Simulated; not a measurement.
**Au: a γ-surface**

Aim: for Au, map the stacking-fault energy over a (0 0 1) plane.

Program: an electronic-structure code. Level of theory: DFT PBEsol, scalar-relativistic, plane waves, PAW. These are calculated values, not measurements.

2 further runs of the same task are left out: 2 that didn't finish.

### 1 The starting structure

Symmetry: Im-3m, No. 229, cubic system. The conventional cell has a = 3.315 Å, b = 3.315 Å, c = 3.315 Å, α = 90.00°, β = 90.00°, γ = 90.00°. Au (site symmetry m-3m) is surrounded by 8 Au at 2.87 Å.

As a file:

```xyz
6
Lattice="-3.3145 0.0000 0.0000 0.0000 -3.3145 0.0000 0.0000 0.0000 9.9436" Properties=species:S:1:pos:R:3 pbc="T T T"
Au   -1.6573   -1.6573    1.6573
Au    0.0000    0.0000    0.0000
Au   -1.6573   -1.6573    4.9718
Au    0.0000    0.0000    3.3145
Au   -1.6573   -1.6573    8.2863
Au    0.0000    0.0000    6.6291
```

It goes back to an entry of the Materials Project, which need not be the stable form.

No relaxation comes first: the listed cell is the starting point.

### 2 Zero of the scan

input.yaml reads:

```yaml
crystal:
  lattice:
    - [-3.314538, 0.0, 0.0]
    - [0.0, -3.314538, 0.0]
    - [0.0, 0.0, 9.943614]
  atoms:
    - { symbol: Au, position: [0.5, 0.5, 0.1666666667] }
    - { symbol: Au, position: [0.0, 0.0, 0.0] }
    - { symbol: Au, position: [0.5, 0.5, 0.5] }
    - { symbol: Au, position: [0.0, 0.0, 0.3333333333] }
    - { symbol: Au, position: [0.5, 0.5, 0.8333333333] }
    - { symbol: Au, position: [0.0, 0.0, 0.6666666667] }
basis:
  ecutwfc: 420
kpoints:
  mp_grid: { grid: [14, 14, 5] }
hamiltonian:
  xc: pbesol
scf:
  occupations: { method: gaussian, width: 0.15 }
output:
  forces: true
  stress: true
  eigenvalues: true
  write_density: true
  write_potential: true
  elf: true
  volumetric_format: npy
```

Run with:

```sh
dft run input.yaml --threads 2 --pin off --max-ram 5120MiB --backend cpu --events-out ev --progress --plain --runs-dir out
```

What it wrote, shortened:

```text
Warning: RAYON_NUM_THREADS=2 ignored (pool sized by the plan → 2); use --threads N
[...]
Pseudopotentials: kind: paw
Pseudopotential: Au, paw, valence charge 19, recommended cutoff 420 eV (normal), Au.paw
Functional definition: PBEsol
[...]
Crystal: 6 atoms, lattice volume = 109.242 Å³
Basis set: ecut = 420 eV, 2161 PW (Γ), exchange–correlation on 48×48×144 points (8 copies of the dense FFT grid, shifted against one another)
Bands: 69, of which v1, the nominal top of the filled ones, is band 57 counted from 1 (56 counted from 0)
Symmetry: 96 space group operations
Space group: Im-3m (ITA 229), of the structure as read, at distance tolerance 4.8e-5 Å
k-points: 108 of 980
[...]
SCF iter   1: F=—  HF=-78042.268255 eV  |F-HF|=—  |Δ(HF+E_count)|=         —  Δρ=6.42e-3  dr2=4.22e-2  ethr=1.77e-3  ⟨swp⟩=5.0  Hψ=23204  notcnv=0  defer=141
[...]
SCF iter   6: F=-78042.259259 eV  HF=-78042.259259 eV  |F-HF|=1.02e-9  |Δ(HF+E_count)|=  8.73e-10  Δρ=2.58e-6  dr2=3.66e-9  ethr=8.77e-11  ⟨swp⟩=12.5  Hψ=49714  notcnv=0
[...]
SCF converged after 6 iterations
Free energy (F): -78042.259259 eV
[...]
E sigma→0 (E₀):  -78042.248059 eV
Entropy (-TS):   -0.022401 eV (-3.734 meV/atom)
Fermi energy:    18.676344 eV
[...]
--- Forces (eV/Å), atoms counted from 1 ---
  atom   1  Au     0.00000000     0.00000000     0.00000000
  atom   2  Au     0.00000000     0.00000000     0.00000000
  atom   3  Au     0.00000000     0.00000000    -0.00000000
  atom   4  Au     0.00000000    -0.00000000    -0.00000000
  atom   5  Au    -0.00000000    -0.00000000    -0.00000000
  atom   6  Au     0.00000000     0.00000000    -0.00000000
[...]
--- Stress (GPa, compression-positive) ---
       -9.239459       0.000000       0.000000
        0.000000      -9.239459       0.000000
        0.000000       0.000000      -9.298953
  P = ⅓ Tr σ = -9.2593 GPa (-92.593 kbar)
--- Band table (eV; the first three rows and the last of 108) ---
[...]
```

It took 22 s on 2 threads of Intel Xeon Platinum 8488C (Sapphire Rapids), shared host; peak memory 0.78 GiB.

Density in a lattice plane of the grid's cell (edges 3.31 and 9.94 Å, at 0.000 of the third edge), which holds Au.

Values in e/Å³, 12 rows by 6 columns:
```
 2.18  0.85  0.23  0.14  0.23  0.85
 0.16  0.14  0.14  0.15  0.14  0.14
 2.28  0.90  0.23  0.14  0.23  0.90
14.53  6.38  0.55  0.16  0.55  6.38
 2.17  0.87  0.23  0.14  0.23  0.87
 0.16  0.14  0.14  0.16  0.14  0.14
 2.17  0.87  0.23  0.14  0.23  0.87
14.53  6.38  0.55  0.16  0.55  6.38
 2.28  0.90  0.23  0.14  0.23  0.90
 0.16  0.14  0.14  0.15  0.14  0.14
 2.18  0.85  0.23  0.14  0.23  0.85
14.93  6.55  0.56  0.16  0.56  6.55
```
Columns run along the first of these edges and rows up along the second, over one cell in 6 and 12 even steps from the bottom left corner. Atoms in the plane (fractional): Au at (0.00, 0.00), Au at (0.00, 0.33), Au at (0.00, 0.67).

ELF in the same plane.

Ten even steps from ' ' (0.13) to '@' (0.79):
```
##**--..  ..--**
--::..      ..::
                
..              
++--..      ..--
%%**==..  ..==**
@@##==..  ..==##
**++::      ::++
::..          ..
                
::..          ..
**++::      ::++
@@##==..  ..==##
%%**==..  ..==**
++--..      ..--
..              
                
--::..      ..::
##**--..  ..--**
@@##++..  ..++##
```
Columns run along the first of these edges and rows up along the second, over one cell in 8 and 20 even steps from the bottom left corner. Atoms in the plane (fractional): Au at (0.00, 0.00), Au at (0.00, 0.33), Au at (0.00, 0.67).

Both are smooth fields of the valence electrons: close to the nuclei they are not physical.

The cell is repeated 6 times, 6 atoms in all. Reference values: F = -78042.2593 eV; pressure -9.26 GPa; largest force 0.000 eV/Å; gap on the mesh none (metal).

### 3 Next: a γ-surface

The cut lies on the cell's a–b face, a (0 0 1) plane of area 10.99 Å², between layers 1.66 Å apart (Au below, Au above); the cell is 9.9 Å thick. Vector c is tilted by p·a + q·b with the atoms' Cartesian places fixed: one unrelaxed fault per cell.

### 4 At p = 0.000, q = 0.333

input.yaml reads:

```yaml
crystal:
  lattice:
    - [-3.314538, 0.0, 0.0]
    - [0.0, -3.314538, 0.0]
    - [0.0, -1.104846, 9.943614]
  atoms:
    - { symbol: Au, position: [0.5, 0.4722277778, 0.0833166667] }
    - { symbol: Au, position: [0.0, -0.30555, 0.91665] }
    - { symbol: Au, position: [0.5, 0.3611166667, 0.41665] }
    - { symbol: Au, position: [0.0, -0.0833277778, 0.2499833333] }
    - { symbol: Au, position: [0.5, 0.2500055556, 0.7499833333] }
    - { symbol: Au, position: [0.0, -0.1944388889, 0.5833166667] }
basis:
  ecutwfc: 420
kpoints:
  mp_grid: { grid: [14, 14, 5] }
hamiltonian:
  xc: pbesol
scf:
  occupations: { method: gaussian, width: 0.15 }
output:
  forces: true
  stress: true
  eigenvalues: true
  write_density: true
  write_potential: true
  elf: true
  volumetric_format: npy
```

Run with:

```sh
dft run input.yaml --threads 2 --pin off --max-ram 5120MiB --backend cpu --events-out ev --progress --plain --runs-dir out
```

What it wrote, shortened:

```text
Warning: RAYON_NUM_THREADS=2 ignored (pool sized by the plan → 2); use --threads N
[...]
[... 3 set-up lines as earlier in the session ...]
[...]
Crystal: 6 atoms, lattice volume = 109.242 Å³
Basis set: ecut = 420 eV, 2147 PW (Γ), exchange–correlation on 48×48×144 points (8 copies of the dense FFT grid, shifted against one another)
Bands: 69, of which v1, the nominal top of the filled ones, is band 57 counted from 1 (56 counted from 0)
Symmetry: 4 space group operations
Space group: P21/m (ITA 11), of the structure as read, at distance tolerance 4.8e-5 Å
k-points: 288 of 980
[...]
SCF iter   1: F=—  HF=-78041.148357 eV  |F-HF|=—  |Δ(HF+E_count)|=         —  Δρ=6.48e-3  dr2=6.88e-2  ethr=1.77e-3  ⟨swp⟩=5.3  Hψ=62725  notcnv=0  defer=558
[...]
SCF iter   8: F=-78041.139125 eV  HF=-78041.139125 eV  |F-HF|=1.67e-8  |Δ(HF+E_count)|=   3.01e-8  Δρ=3.79e-6  dr2=2.54e-8  ethr=8.77e-11  ⟨swp⟩=13.6  Hψ=141884  notcnv=0
[...]
SCF converged after 8 iterations
Free energy (F): -78041.139125 eV
[...]
E sigma→0 (E₀):  -78041.129879 eV
Entropy (-TS):   -0.018492 eV (-3.082 meV/atom)
Fermi energy:    18.610471 eV
[...]
--- Forces (eV/Å), atoms counted from 1 ---
  atom   1  Au     0.00000000     1.64519698     4.65705136
  atom   2  Au     0.00000000    -1.64519698    -4.65705136
  atom   3  Au     0.00000000     0.01147291    -0.01315703
  atom   4  Au     0.00000000    -0.08659939     0.17185016
  atom   5  Au     0.00000000     0.08659939    -0.17185016
  atom   6  Au     0.00000000    -0.01147291     0.01315703
[...]
--- Stress (GPa, compression-positive) ---
        3.102703       0.000000       0.000000
        0.000000      -7.661167       3.726365
        0.000000       3.726365       3.084985
  P = ⅓ Tr σ = -0.4912 GPa (-4.912 kbar)
--- Band table (eV; the first three rows and the last of 288) ---
[...]
```

Run time: 72 s. Hardware: 2 threads of Intel Xeon Platinum 8488C (Sapphire Rapids), shared host; peak memory 1.4 GiB.

Density in a lattice plane of the grid's cell (edges 3.31 and 10.00 Å, at 0.000 of the third edge), which holds Au.

Values in e/Å³, 12 rows by 6 columns:
```
 0.71  0.15  0.38  4.80 13.94  8.12
 0.33  0.14  0.17  0.57  2.00  1.45
 0.14  0.14  0.14  0.14  0.15  0.15
 0.51  0.17  0.15  0.33  1.28  1.80
 4.72  0.38  0.16  0.85  8.17 14.05
 0.86  0.23  0.14  0.23  0.93  2.23
 0.14  0.14  0.15  0.14  0.14  0.16
 1.28  0.33  0.15  0.17  0.52  1.79
11.68  2.11  0.22  0.22  2.19 11.58
 2.02  0.54  0.18  0.15  0.34  1.47
 0.10  0.10  0.14  0.19  0.18  0.13
 0.17  0.09  0.22  0.87  2.01  0.80
```
Columns run along the first of these edges and rows up along the second, over one cell in 6 and 12 even steps from the bottom left corner. Atoms in the plane (fractional): Au at (0.69, 0.92), Au at (0.92, 0.25), Au at (0.81, 0.58).

ELF in the same plane.

Values, 12 rows by 6 columns:
```
0.37 0.13 0.28 0.54 0.75 0.60
0.24 0.15 0.18 0.31 0.46 0.41
0.15 0.13 0.13 0.15 0.14 0.14
0.28 0.18 0.16 0.24 0.41 0.46
0.56 0.25 0.15 0.35 0.61 0.76
0.34 0.20 0.15 0.20 0.34 0.47
0.15 0.15 0.13 0.14 0.15 0.14
0.41 0.24 0.16 0.18 0.28 0.46
0.68 0.47 0.19 0.19 0.47 0.68
0.46 0.29 0.19 0.17 0.23 0.41
0.12 0.13 0.15 0.17 0.16 0.13
0.21 0.10 0.22 0.34 0.45 0.36
```
Columns run along the first of these edges and rows up along the second, over one cell in 6 and 12 even steps from the bottom left corner. Atoms in the plane (fractional): Au at (0.69, 0.92), Au at (0.92, 0.25), Au at (0.81, 0.58).

Both are smooth fields of the valence electrons: close to the nuclei they are not physical.

### 5 p = 0.333, q = 0.333

input.yaml reads:

```yaml
crystal:
  lattice:
    - [-3.314538, 0.0, 0.0]
    - [0.0, -3.314538, 0.0]
    - [-1.104846, -1.104846, 9.943614]
  atoms:
    - { symbol: Au, position: [0.4722277778, 0.4722277778, 0.0833166667] }
    - { symbol: Au, position: [-0.30555, -0.30555, 0.91665] }
    - { symbol: Au, position: [0.3611166667, 0.3611166667, 0.41665] }
    - { symbol: Au, position: [-0.0833277778, -0.0833277778, 0.2499833333] }
    - { symbol: Au, position: [0.2500055556, 0.2500055556, 0.7499833333] }
    - { symbol: Au, position: [-0.1944388889, -0.1944388889, 0.5833166667] }
basis:
  ecutwfc: 420
kpoints:
  mp_grid: { grid: [14, 14, 5] }
hamiltonian:
  xc: pbesol
scf:
  occupations: { method: gaussian, width: 0.15 }
output:
  forces: true
  stress: true
  eigenvalues: true
  write_density: true
  write_potential: true
  elf: true
  volumetric_format: npy
```

Run with:

```sh
dft run input.yaml --threads 2 --pin off --max-ram 5120MiB --backend cpu --events-out ev --progress --plain --runs-dir out
```

What it wrote, shortened:

```text
Warning: RAYON_NUM_THREADS=2 ignored (pool sized by the plan → 2); use --threads N
[...]
[... 3 set-up lines as earlier in the session ...]
[...]
Crystal: 6 atoms, lattice volume = 109.242 Å³
Basis set: ecut = 420 eV, 2145 PW (Γ), exchange–correlation on 48×48×144 points (8 copies of the dense FFT grid, shifted against one another)
Bands: 69, of which v1, the nominal top of the filled ones, is band 57 counted from 1 (56 counted from 0)
[... 1 set-up line as earlier in the session ...]
Space group: C2/m (ITA 12), of the structure as read, at distance tolerance 4.8e-5 Å
k-points: 267 of 980
[...]
SCF iter   1: F=—  HF=-78031.717002 eV  |F-HF|=—  |Δ(HF+E_count)|=         —  Δρ=8.66e-3  dr2=6.95e-2  ethr=1.77e-3  ⟨swp⟩=5.4  Hψ=67869  notcnv=0  defer=482
[...]
SCF iter   8: F=-78031.696635 eV  HF=-78031.696635 eV  |F-HF|=5.59e-8  |Δ(HF+E_count)|=   1.01e-7  Δρ=7.52e-6  dr2=9.24e-8  ethr=8.77e-11  ⟨swp⟩=12.8  Hψ=146096  notcnv=0
[...]
SCF converged after 8 iterations
Free energy (F): -78031.696635 eV
[...]
E sigma→0 (E₀):  -78031.686239 eV
Entropy (-TS):   -0.020791 eV (-3.465 meV/atom)
Fermi energy:    18.783186 eV
[...]
--- Forces (eV/Å), atoms counted from 1 ---
  atom   1  Au    13.86752484    13.86752484    41.39346227
  atom   2  Au   -13.86752484   -13.86752484   -41.39346227
  atom   3  Au     0.01070699     0.01070699    -0.02054450
  atom   4  Au    -0.03614706    -0.03614706     0.35270971
  atom   5  Au     0.03614706     0.03614706    -0.35270971
  atom   6  Au    -0.01070699    -0.01070699     0.02054450
[...]
--- Stress (GPa, compression-positive) ---
        4.096083      11.692084      33.818317
       11.692084       4.096083      33.818317
       33.818318      33.818318      93.923712
  P = ⅓ Tr σ = 34.0386 GPa (340.386 kbar)
--- Band table (eV; the first three rows and the last of 267) ---
[...]
```

Run time: 67 s. Hardware: 2 threads of Intel Xeon Platinum 8488C (Sapphire Rapids), shared host; peak memory 1.4 GiB.

Axes a, b and c in the maps are those of this run's conventional cell (a, b, c = 4.687, 4.687, 10.066 Å).

Density in a lattice plane of the grid's cell (edges 4.69 and 10.07 Å, at 0.000 of the third edge), which holds Au.

Ten even steps from '0' (0.05 e/Å³) to '9' (14.91 e/Å³):
```
001574000000
003784000000
001220000000
000000002431
000000016961
000000013420
002210000000
048730000000
037510000000
001000001000
000000157300
000000378400
000000122000
243100000000
696100000001
342000000001
000000221000
000004873000
000004751000
000011100000
```
Columns run along the first of these edges and rows up along the second, over one cell in 12 and 20 even steps from the bottom left corner. Atoms in the plane (fractional): Au at (0.53, 0.08), Au at (0.31, 0.92), Au at (0.64, 0.42), Au at (0.08, 0.25), Au at (0.75, 0.75), Au at (0.19, 0.58).

ELF in the same plane.

Values, 12 rows by 6 columns:
```
0.22 0.54 0.76 0.40 0.14 0.12
0.24 0.29 0.43 0.24 0.36 0.45
0.27 0.16 0.14 0.25 0.63 0.63
0.22 0.44 0.36 0.22 0.44 0.36
0.39 0.75 0.53 0.20 0.14 0.16
0.26 0.47 0.27 0.27 0.47 0.26
0.16 0.14 0.20 0.53 0.74 0.39
0.36 0.44 0.22 0.36 0.44 0.22
0.63 0.63 0.25 0.14 0.16 0.27
0.45 0.36 0.24 0.43 0.29 0.24
0.12 0.14 0.40 0.76 0.54 0.22
0.09 0.29 0.38 0.38 0.29 0.09
```
Columns run along the first of these edges and rows up along the second, over one cell in 6 and 12 even steps from the bottom left corner. Atoms in the plane (fractional): Au at (0.53, 0.08), Au at (0.31, 0.92), Au at (0.64, 0.42), Au at (0.08, 0.25), Au at (0.75, 0.75), Au at (0.19, 0.58).

Both are smooth fields of the valence electrons: close to the nuclei they are not physical.

### 6 p = 0.000, q = 0.167

input.yaml reads:

```yaml
crystal:
  lattice:
    - [-3.314538, 0.0, 0.0]
    - [0.0, -3.314538, 0.0]
    - [0.0, -0.552423, 9.943614]
  atoms:
    - { symbol: Au, position: [0.5, 0.4861138889, 0.0833166667] }
    - { symbol: Au, position: [0.0, -0.152775, 0.91665] }
    - { symbol: Au, position: [0.5, 0.4305583333, 0.41665] }
    - { symbol: Au, position: [0.0, -0.0416638889, 0.2499833333] }
    - { symbol: Au, position: [0.5, 0.3750027778, 0.7499833333] }
    - { symbol: Au, position: [0.0, -0.0972194444, 0.5833166667] }
basis:
  ecutwfc: 420
kpoints:
  mp_grid: { grid: [14, 14, 5] }
hamiltonian:
  xc: pbesol
scf:
  occupations: { method: gaussian, width: 0.15 }
output:
  forces: true
  stress: true
  eigenvalues: true
```

Run with:

```sh
dft run input.yaml --threads 2 --pin off --max-ram 5120MiB --backend cpu --events-out ev --progress --plain --runs-dir out
```

What it wrote, shortened:

```text
[...]
SCF converged after 8 iterations
Free energy (F): -78041.955087 eV
[...]
E sigma→0 (E₀):  -78041.945789 eV
Entropy (-TS):   -0.018597 eV (-3.100 meV/atom)
Fermi energy:    18.648483 eV
[...]
--- Forces (eV/Å), atoms counted from 1 ---
  atom   1  Au     0.00000000     1.17866926     1.30995206
  atom   2  Au     0.00000000    -1.17866926    -1.30995206
  atom   3  Au     0.00000000     0.01337089    -0.00381736
  atom   4  Au     0.00000000    -0.08647481     0.05525320
  atom   5  Au     0.00000000     0.08647481    -0.05525320
  atom   6  Au     0.00000000    -0.01337089     0.00381736
[...]
--- Stress (GPa, compression-positive) ---
       -5.694598       0.000000       0.000000
        0.000000      -8.108924       2.412491
        0.000000       2.412491      -5.711402
  P = ⅓ Tr σ = -6.5050 GPa (-65.050 kbar)
--- Band table (eV; the first three rows and the last of 288) ---
[...]
```

Wall time 58 s (2 threads of Intel Xeon Platinum 8488C (Sapphire Rapids), shared host); peak memory 1.5 GiB.

### 7 A run with other settings

input.yaml, as its differences from that of step 6:

```diff
@@ -20,5 +20,9 @@
   occupations: { method: gaussian, width: 0.15 }
+  max_iter: 80
 output:
   forces: true
+  eigenvalues: true
   stress: true
-  eigenvalues: true
+magnetization:
+  spin_polarized: true
+  initial_magnetization: 15
```

Run with:

```sh
dft run input.yaml --threads 2 --pin off --max-ram 5120MiB --backend cpu --events-out ev --progress --plain --runs-dir out
```

What it wrote, shortened:

```text
Warning: RAYON_NUM_THREADS=2 ignored (pool sized by the plan → 2); use --threads N
[...]
[... 3 set-up lines as earlier in the session ...]
[...]
Crystal: 6 atoms, lattice volume = 109.242 Å³
Basis set: ecut = 420 eV, 2161 PW (Γ), exchange–correlation on 48×48×144 points (8 copies of the dense FFT grid, shifted against one another)
Bands: 78, of which v1, the nominal top of the filled ones, is band 57 counted from 1 (56 counted from 0)
[... 2 set-up lines as earlier in the session ...]
Magnetic group: BNS 11.50 (UNI 57), of the structure as read, at distance tolerance 4.8e-5 Å
k-points: 288 of 980
[...]
Starting moments: Σ|m| = 15 μB on 6 of 6 sites
[...]
SCF iter   1: F=—  HF=-78006.536551 eV  |F-HF|=—  |Δ(HF+E_count)|=         —  Δρ=1.20e-1 (↑1.20e-1 ↓4.51e-2)  dr2=2.37e1  dr2_m=3.42e0  M=15.000 μB ∫|m|=15.000 μB  β_m=1.00  ethr=3.10e-3  ⟨swp⟩=9.4  Hψ=181834  notcnv=0  defer=373
[...]
WARN: the starting moments were not kept: the SCF closed with an absolute magnetisation of 3.6e-6 μB, where they sum to 15 μB in size (6 sites). That is at most 0.1 of that sum. Measured as dr2_m measures the in/out step, that magnetisation stands 5.9e-13 eV from none, at or under the [...]
Spin contamination: 0.0000 ħ² per cell (⟨S²⟩ above its minimum at these occupations)
Per-site moments (μB) at R_I (Å): [(1.2799610575486244e-7, 1.0688260875094204), (1.2799610579943686e-7, 1.0688260875094204), (-2.907526764102685e-8, 1.1840705702369536), (-1.7590144461464906e-8, 1.1840705702369534), (-1.7590144205373955e-8, 1.1840705702369534), (-2.9075267730738602e-8, [...]
Free energy (F): -78041.955088 eV
[...]
E sigma→0 (E₀):  -78041.945789 eV
Entropy (-TS):   -0.018597 eV (-3.100 meV/atom)
Fermi energy:    18.648480 eV
[...]
--- Forces (eV/Å), atoms counted from 1 ---
  atom   1  Au     0.00000000     1.17866434     1.30994650
  atom   2  Au     0.00000000    -1.17866434    -1.30994650
  atom   3  Au     0.00000000     0.01337111    -0.00381636
  atom   4  Au     0.00000000    -0.08647285     0.05525247
  atom   5  Au     0.00000000     0.08647285    -0.05525247
  atom   6  Au     0.00000000    -0.01337111     0.00381636
[...]
--- Stress (GPa, compression-positive) ---
       -5.694582       0.000000       0.000000
        0.000000      -8.108905       2.412495
        0.000000       2.412495      -5.711386
  P = ⅓ Tr σ = -6.5050 GPa (-65.050 kbar)
--- Band table (eV; the first three rows and the last of 576) ---
[...]
```

Run time: 3.1 min. Hardware: 2 threads of Intel Xeon Platinum 8488C (Sapphire Rapids), shared host; peak memory 2.7 GiB.

### 8 Can this result be trusted?

The program finished normally, with warnings (seeded moment not kept). Its log warns: «the starting moments were not kept: the SCF closed with an absolute magnetisation of 3.6e-6 μB, where they sum to 15 μB in size (6 sites) ...»

In the input, magnetization.spin_polarized is true; magnetization.initial_magnetization is 15. A typed moment is only a start; here the run ends at the energy of the run without it (within 1 meV an atom), so the result stands.

No remedy is needed.

```csv
run,ending,energy change,pressure (GPa),gap (eV),force (eV/Å),cycles,time
step 6,converged,0,-6.5,0.00,1.76,8,58 s
altered,converged,0.0 meV/atom,-6.5,0.00,1.76,13,3.1 min
```

With the changed spin polarisation the energy stays within 0.5 meV/atom: no moment survives, so both runs end on the same non-magnetic state.

### 9 At p = 0.000, q = 0.500

input.yaml reads:

```yaml
crystal:
  lattice:
    - [-3.314538, 0.0, 0.0]
    - [0.0, -3.314538, 0.0]
    - [0.0, -1.657269, 9.943614]
  atoms:
    - { symbol: Au, position: [0.5, 0.4583416667, 0.0833166667] }
    - { symbol: Au, position: [0.0, -0.458325, 0.91665] }
    - { symbol: Au, position: [0.5, 0.291675, 0.41665] }
    - { symbol: Au, position: [0.0, -0.1249916667, 0.2499833333] }
    - { symbol: Au, position: [0.5, 0.1250083333, 0.7499833333] }
    - { symbol: Au, position: [0.0, -0.2916583333, 0.5833166667] }
basis:
  ecutwfc: 420
kpoints:
  mp_grid: { grid: [14, 14, 5] }
hamiltonian:
  xc: pbesol
scf:
  occupations: { method: gaussian, width: 0.15 }
output:
  forces: true
  stress: true
  eigenvalues: true
```

Run with:

```sh
dft run input.yaml --threads 2 --pin off --max-ram 5120MiB --backend cpu --events-out ev --progress --plain --runs-dir out
```

What it wrote, shortened:

```text
[...]
SCF converged after 8 iterations
Free energy (F): -78040.615645 eV
[...]
E sigma→0 (E₀):  -78040.605620 eV
Entropy (-TS):   -0.020050 eV (-3.342 meV/atom)
Fermi energy:    18.577059 eV
[...]
--- Forces (eV/Å), atoms counted from 1 ---
  atom   1  Au     0.00000000    -0.00081563     6.74213810
  atom   2  Au     0.00000000     0.00081563    -6.74213810
  atom   3  Au     0.00000000    -0.00094174    -0.01787024
  atom   4  Au     0.00000000    -0.00038342     0.23367834
  atom   5  Au     0.00000000     0.00038342    -0.23367834
  atom   6  Au     0.00000000     0.00094174     0.01787024
[...]
--- Stress (GPa, compression-positive) ---
        8.455843       0.000000       0.000000
        0.000000      -8.278851       0.034002
        0.000000       0.034002       8.510802
  P = ⅓ Tr σ = 2.8959 GPa (28.959 kbar)
--- Band table (eV; the first three rows and the last of 288) ---
[...]
```

It took 54 s on 2 threads of Intel Xeon Platinum 8488C (Sapphire Rapids), shared host; peak memory 1.5 GiB.

(Part 1 of 2 ends here.)
